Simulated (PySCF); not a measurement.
# LaO radical: EPR parameters, part 2 of 2

PySCF 2.14.0. Atoms count from 0. The steps go on from the part before.

## Step 7: EPR parameters: B3LYP/pcH-1 La:dyall-v2z (fitting ratio 3; scale 0.99), spin–orbit

The job: settings as JSON, then the geometry in Å.

```
{"job": {"kind": "hepr", "xc": "B3LYP", "basis": {"default": "pcH-1", "La": "dyall-v2z"}, "rel": "so", "aux_beta": 3.0}, "charge": 0, "multiplicity": 2}
O      0.965129     0.009443    -0.012282
La    -0.947813    -0.037966     0.000272
```

Level: B3LYP/pcH-1 La:dyall-v2z EPR parameters from three collinear SCF solutions, X2C with spin-orbit coupling, screened-nuclear two-electron part, Gaussian nuclei, gas phase.

Standard output:

```text
spin-free SCF
start: lowest of 5 solutions in x2c-SVPall, at 0.0000 0.0000 0.0000 0.0000 0.0000 Eh above it
final grid: 27160 points
cycle   1  E = -8568.5260348945  dE = -3.831e-01  |g| = 8.713e-01  |ddm| = 1.007e+00
cycle   2  E = -8568.5229973851  dE =  3.038e-03  |g| = 1.241e-01  |ddm| = 3.190e-01
cycle   3  E = -8568.4627065761  dE =  6.029e-02  |g| = 4.125e-01  |ddm| = 3.034e-01
cycle   4  E = -8568.5278019386  dE = -6.510e-02  |g| = 4.595e-02  |ddm| = 2.240e-01
cycle   5  E = -8568.5283722923  dE = -5.704e-04  |g| = 4.383e-03  |ddm| = 3.536e-02
cycle   6  E = -8568.5283787286  dE = -6.436e-06  |g| = 9.916e-04  |ddm| = 5.445e-03
cycle   7  E = -8568.5283791937  dE = -4.651e-07  |g| = 9.074e-05  |ddm| = 1.222e-03
cycle   8  E = -8568.5283792036  dE = -9.888e-09  |g| = 3.952e-05  |ddm| = 3.090e-04
converged SCF energy = -8568.5283792036
two-component SCF, magnetisation along principal axis 1
cycle   1  E = -8567.0592130060  dE = -8.567e+03  |FDS-SDF| = 1.623e+02
cycle   2  E = -8570.5398578289  dE = -3.481e+00  |FDS-SDF| = 4.173e-01
cycle   3  E = -8570.5403937820  dE = -5.360e-04  |FDS-SDF| = 1.832e-02
cycle   4  E = -8570.5403940187  dE = -2.367e-07  |FDS-SDF| = 1.039e-02
cycle   5  E = -8570.5403886610  dE =  5.358e-06  |FDS-SDF| = 7.872e-03
cycle   6  E = -8570.5404002332  dE = -1.157e-05  |FDS-SDF| = 1.240e-03
cycle   7  E = -8570.5404004942  dE = -2.610e-07  |FDS-SDF| = 1.143e-04
cycle   8  E = -8570.5404005004  dE = -6.246e-09  |FDS-SDF| = 2.850e-05
converged, E = -8570.5404005004
two-component SCF, magnetisation along principal axis 2
cycle   1  E = -8567.0592130059  dE = -8.567e+03  |FDS-SDF| = 1.623e+02
cycle   2  E = -8570.5398583808  dE = -3.481e+00  |FDS-SDF| = 4.173e-01
cycle   3  E = -8570.5403944496  dE = -5.361e-04  |FDS-SDF| = 1.832e-02
cycle   4  E = -8570.5403946972  dE = -2.476e-07  |FDS-SDF| = 1.040e-02
cycle   5  E = -8570.5403893138  dE =  5.383e-06  |FDS-SDF| = 7.891e-03
cycle   6  E = -8570.5404009469  dE = -1.163e-05  |FDS-SDF| = 1.239e-03
cycle   7  E = -8570.5404012096  dE = -2.627e-07  |FDS-SDF| = 1.154e-04
cycle   8  E = -8570.5404012170  dE = -7.320e-09  |FDS-SDF| = 2.999e-05
converged, E = -8570.5404012170
two-component SCF, magnetisation along principal axis 3
cycle   1  E = -8567.0592130060  dE = -8.567e+03  |FDS-SDF| = 1.623e+02
cycle   2  E = -8570.5398583809  dE = -3.481e+00  |FDS-SDF| = 4.173e-01
cycle   3  E = -8570.5403944497  dE = -5.361e-04  |FDS-SDF| = 1.832e-02
cycle   4  E = -8570.5403946972  dE = -2.475e-07  |FDS-SDF| = 1.040e-02
cycle   5  E = -8570.5403893139  dE =  5.383e-06  |FDS-SDF| = 7.891e-03
cycle   6  E = -8570.5404009468  dE = -1.163e-05  |FDS-SDF| = 1.239e-03
cycle   7  E = -8570.5404012097  dE = -2.629e-07  |FDS-SDF| = 1.154e-04
cycle   8  E = -8570.5404012170  dE = -7.276e-09  |FDS-SDF| = 2.999e-05
converged, E = -8570.5404012170

g tensor 2.00127 2.00127 2.00252   isotropic 2.00169

Hyperfine (MHz)
atom isotope      a_iso        A1        A2        A3
  0    17O       -9.50     -11.59      -8.45      -8.45
  1  139La     3798.71    3777.26    3777.26    3841.60

Field gradients (au) and densities at the nuclei (bohr^-3)
atom        Vxx        Vyy        Vzz        centre      nuclear mean
  0 O      0.1280     0.1281    -0.2561        313.024        313.014
  1 La     1.6209     1.6209    -3.2419     350039.375     335297.030
without picture change
  1 La                          -3.2575                    791142.414
```

It took 86 s on 1 thread of Arm Neoverse N1, shared host; peak memory 0.69 GiB.

All coordinates were scaled by 0.99, so these values belong to a distorted geometry and are kept out of the summary.

## Step 8: EPR parameters: PBE/pcH-1 La:dyall-v2z (speed of light times 0.7; max_cycle 57), spin–orbit

The job: settings as JSON, then the geometry in Å.

```
{"job": {"kind": "hepr", "xc": "PBE", "basis": {"default": "pcH-1", "La": "dyall-v2z"}, "rel": "so", "c_scale": 0.7, "scf": {"max_cycle": 57}}, "charge": 0, "multiplicity": 2}
O      0.974878     0.009538    -0.012406
La    -0.957387    -0.038349     0.000275
```

Method: PBE/pcH-1 La:dyall-v2z EPR parameters from three collinear SCF solutions, X2C with spin-orbit coupling, screened-nuclear two-electron part, Gaussian nuclei, gas phase.

Standard output:

```text
spin-free SCF
final grid: 27160 points
cycle   1  E = -8901.4126552004  dE = -8.559e+01  |g| = 1.148e+01  |ddm| = 3.617e+00
cycle   2  E = -8893.0299489286  dE =  8.383e+00  |g| = 3.870e+00  |ddm| = 3.170e+00
cycle   3  E = -8892.8700091508  dE =  1.599e-01  |g| = 5.145e+00  |ddm| = 4.286e+00
cycle   4  E = -8899.2206887682  dE = -6.351e+00  |g| = 2.666e+00  |ddm| = 2.769e+00
cycle   5  E = -8901.6372744878  dE = -2.417e+00  |g| = 1.191e+00  |ddm| = 2.081e+00
cycle   6  E = -8901.3916634939  dE =  2.456e-01  |g| = 1.595e+00  |ddm| = 1.936e+00
cycle   7  E = -8902.3527495217  dE = -9.611e-01  |g| = 3.156e-01  |ddm| = 1.014e+00
cycle   8  E = -8902.3894058781  dE = -3.666e-02  |g| = 8.049e-02  |ddm| = 1.569e-01
cycle   9  E = -8902.3920724569  dE = -2.667e-03  |g| = 4.031e-02  |ddm| = 9.171e-02
cycle  10  E = -8902.3927153383  dE = -6.429e-04  |g| = 3.424e-03  |ddm| = 2.411e-02
cycle  11  E = -8902.3927183443  dE = -3.006e-06  |g| = 5.815e-04  |ddm| = 3.941e-03
cycle  12  E = -8902.3927184987  dE = -1.544e-07  |g| = 1.389e-04  |ddm| = 1.531e-03
cycle  13  E = -8902.3927185062  dE = -7.536e-09  |g| = 6.971e-05  |ddm| = 3.044e-04
converged SCF energy = -8902.3927185062
two-component SCF, magnetisation along principal axis 1
cycle   1  E = -8896.7616569526  dE = -8.897e+03  |FDS-SDF| = 2.796e+02
cycle   2  E = -8912.8202216512  dE = -1.606e+01  |FDS-SDF| = 6.934e-01
cycle   3  E = -8912.8206531435  dE = -4.315e-04  |FDS-SDF| = 1.297e-01
cycle   4  E = -8912.8202784021  dE =  3.747e-04  |FDS-SDF| = 7.544e-02
cycle   5  E = -8912.8184837598  dE =  1.795e-03  |FDS-SDF| = 1.083e-01
cycle   6  E = -8912.8208846552  dE = -2.401e-03  |FDS-SDF| = 5.284e-03
cycle   7  E = -8912.8208876900  dE = -3.035e-06  |FDS-SDF| = 7.613e-04
cycle   8  E = -8912.8208878152  dE = -1.252e-07  |FDS-SDF| = 8.228e-05
cycle   9  E = -8912.8208878165  dE = -1.226e-09  |FDS-SDF| = 1.418e-05
converged, E = -8912.8208878165
two-component SCF, magnetisation along principal axis 2
cycle   1  E = -8896.7616569525  dE = -8.897e+03  |FDS-SDF| = 2.796e+02
cycle   2  E = -8912.8202323095  dE = -1.606e+01  |FDS-SDF| = 6.934e-01
cycle   3  E = -8912.8206623689  dE = -4.301e-04  |FDS-SDF| = 1.298e-01
cycle   4  E = -8912.8202587841  dE =  4.036e-04  |FDS-SDF| = 7.644e-02
cycle   5  E = -8912.8184108224  dE =  1.848e-03  |FDS-SDF| = 1.101e-01
cycle   6  E = -8912.8208951908  dE = -2.484e-03  |FDS-SDF| = 5.253e-03
cycle   7  E = -8912.8208981514  dE = -2.961e-06  |FDS-SDF| = 7.701e-04
cycle   8  E = -8912.8208982794  dE = -1.280e-07  |FDS-SDF| = 8.434e-05
cycle   9  E = -8912.8208982807  dE = -1.295e-09  |FDS-SDF| = 1.429e-05
converged, E = -8912.8208982807
two-component SCF, magnetisation along principal axis 3
cycle   1  E = -8896.7616569525  dE = -8.897e+03  |FDS-SDF| = 2.796e+02
cycle   2  E = -8912.8202323094  dE = -1.606e+01  |FDS-SDF| = 6.934e-01
cycle   3  E = -8912.8206623688  dE = -4.301e-04  |FDS-SDF| = 1.298e-01
cycle   4  E = -8912.8202587838  dE =  4.036e-04  |FDS-SDF| = 7.644e-02
cycle   5  E = -8912.8184108214  dE =  1.848e-03  |FDS-SDF| = 1.101e-01
cycle   6  E = -8912.8208951908  dE = -2.484e-03  |FDS-SDF| = 5.253e-03
cycle   7  E = -8912.8208981513  dE = -2.961e-06  |FDS-SDF| = 7.701e-04
cycle   8  E = -8912.8208982795  dE = -1.281e-07  |FDS-SDF| = 8.434e-05
cycle   9  E = -8912.8208982808  dE = -1.339e-09  |FDS-SDF| = 1.429e-05
converged, E = -8912.8208982808

g tensor 2.00326 2.00350 2.00350   isotropic 2.00342

Hyperfine (MHz)
atom isotope      a_iso        A1        A2        A3
  0    17O      -14.65     -15.52     -14.22     -14.22
  1  139La     6410.75    6367.20    6367.20    6497.87

Field gradients (au) and densities at the nuclei (bohr^-3)
atom        Vxx        Vyy        Vzz        centre      nuclear mean
  0 O      0.1698     0.1699    -0.3397        317.141        317.133
  1 La     1.8733     1.8733    -3.7466    1056520.676     974641.051
without picture change
  1 La                          -3.8367                   3221713.466
```

It took 31 s on 1 thread of Arm Neoverse N1, shared host; peak memory 0.56 GiB.

These settings were drawn to be risky (speed of light times 0.7; max cycle 57); the run ended normally, but its values are left out of the summary.

## Step 9: Summary of results

What follows sums up all 2 parts.

```
                                                    quantity                               value
                                                 point group                               Cinfv
                        rotational constants (main isotopes)                      9.43, 9.43 GHz
   g(iso) (step 3, KT3/pcH-1 La:dyall-v2z (KT3), spin–orbit)                              2.0007
   a(iso) (step 3, KT3/pcH-1 La:dyall-v2z (KT3), spin–orbit)   139La La1 3999.6, 17O O0 -8.7 MHz
g(iso) (step 6, B3LYP/pcSseg-1 La:jorge-DZP-DKH, spin–orbit)                              2.0015
a(iso) (step 6, B3LYP/pcSseg-1 La:jorge-DZP-DKH, spin–orbit)   139La La1 4653.3, 17O O0 -9.3 MHz
                                                        runs  0 failed, 3 ended on unsound input
```

**Reading.** Over 4 steps the energy fell by 0.190 eV; of the close pairs, O0–La1 changed most, 2.048 to 1.933 Å.

Measured a(iso) of 139La: 3751 MHz (Ne matrix; Aldegunde, Hutson, Hyperfine structure of 2Sigma molecules containing alkaline-earth atoms, arXiv:1711.09467); step 3, KT3/pcH-1 La:dyall-v2z (KT3), spin–orbit gives 4000 MHz.

Measured a(iso) of 139La: 3632 MHz (gas; Aldegunde, Hutson, Hyperfine structure of 2Sigma molecules containing alkaline-earth atoms, arXiv:1711.09467); step 3, KT3/pcH-1 La:dyall-v2z (KT3), spin–orbit gives 4000 MHz.

Measured a(iso) of 139La: 3751 MHz (Ne matrix; Aldegunde, Hutson, Hyperfine structure of 2Sigma molecules containing alkaline-earth atoms, arXiv:1711.09467); step 6, B3LYP/pcSseg-1 La:jorge-DZP-DKH, spin–orbit gives 4653 MHz.

Measured a(iso) of 139La: 3632 MHz (gas; Aldegunde, Hutson, Hyperfine structure of 2Sigma molecules containing alkaline-earth atoms, arXiv:1711.09467); step 6, B3LYP/pcSseg-1 La:jorge-DZP-DKH, spin–orbit gives 4653 MHz.
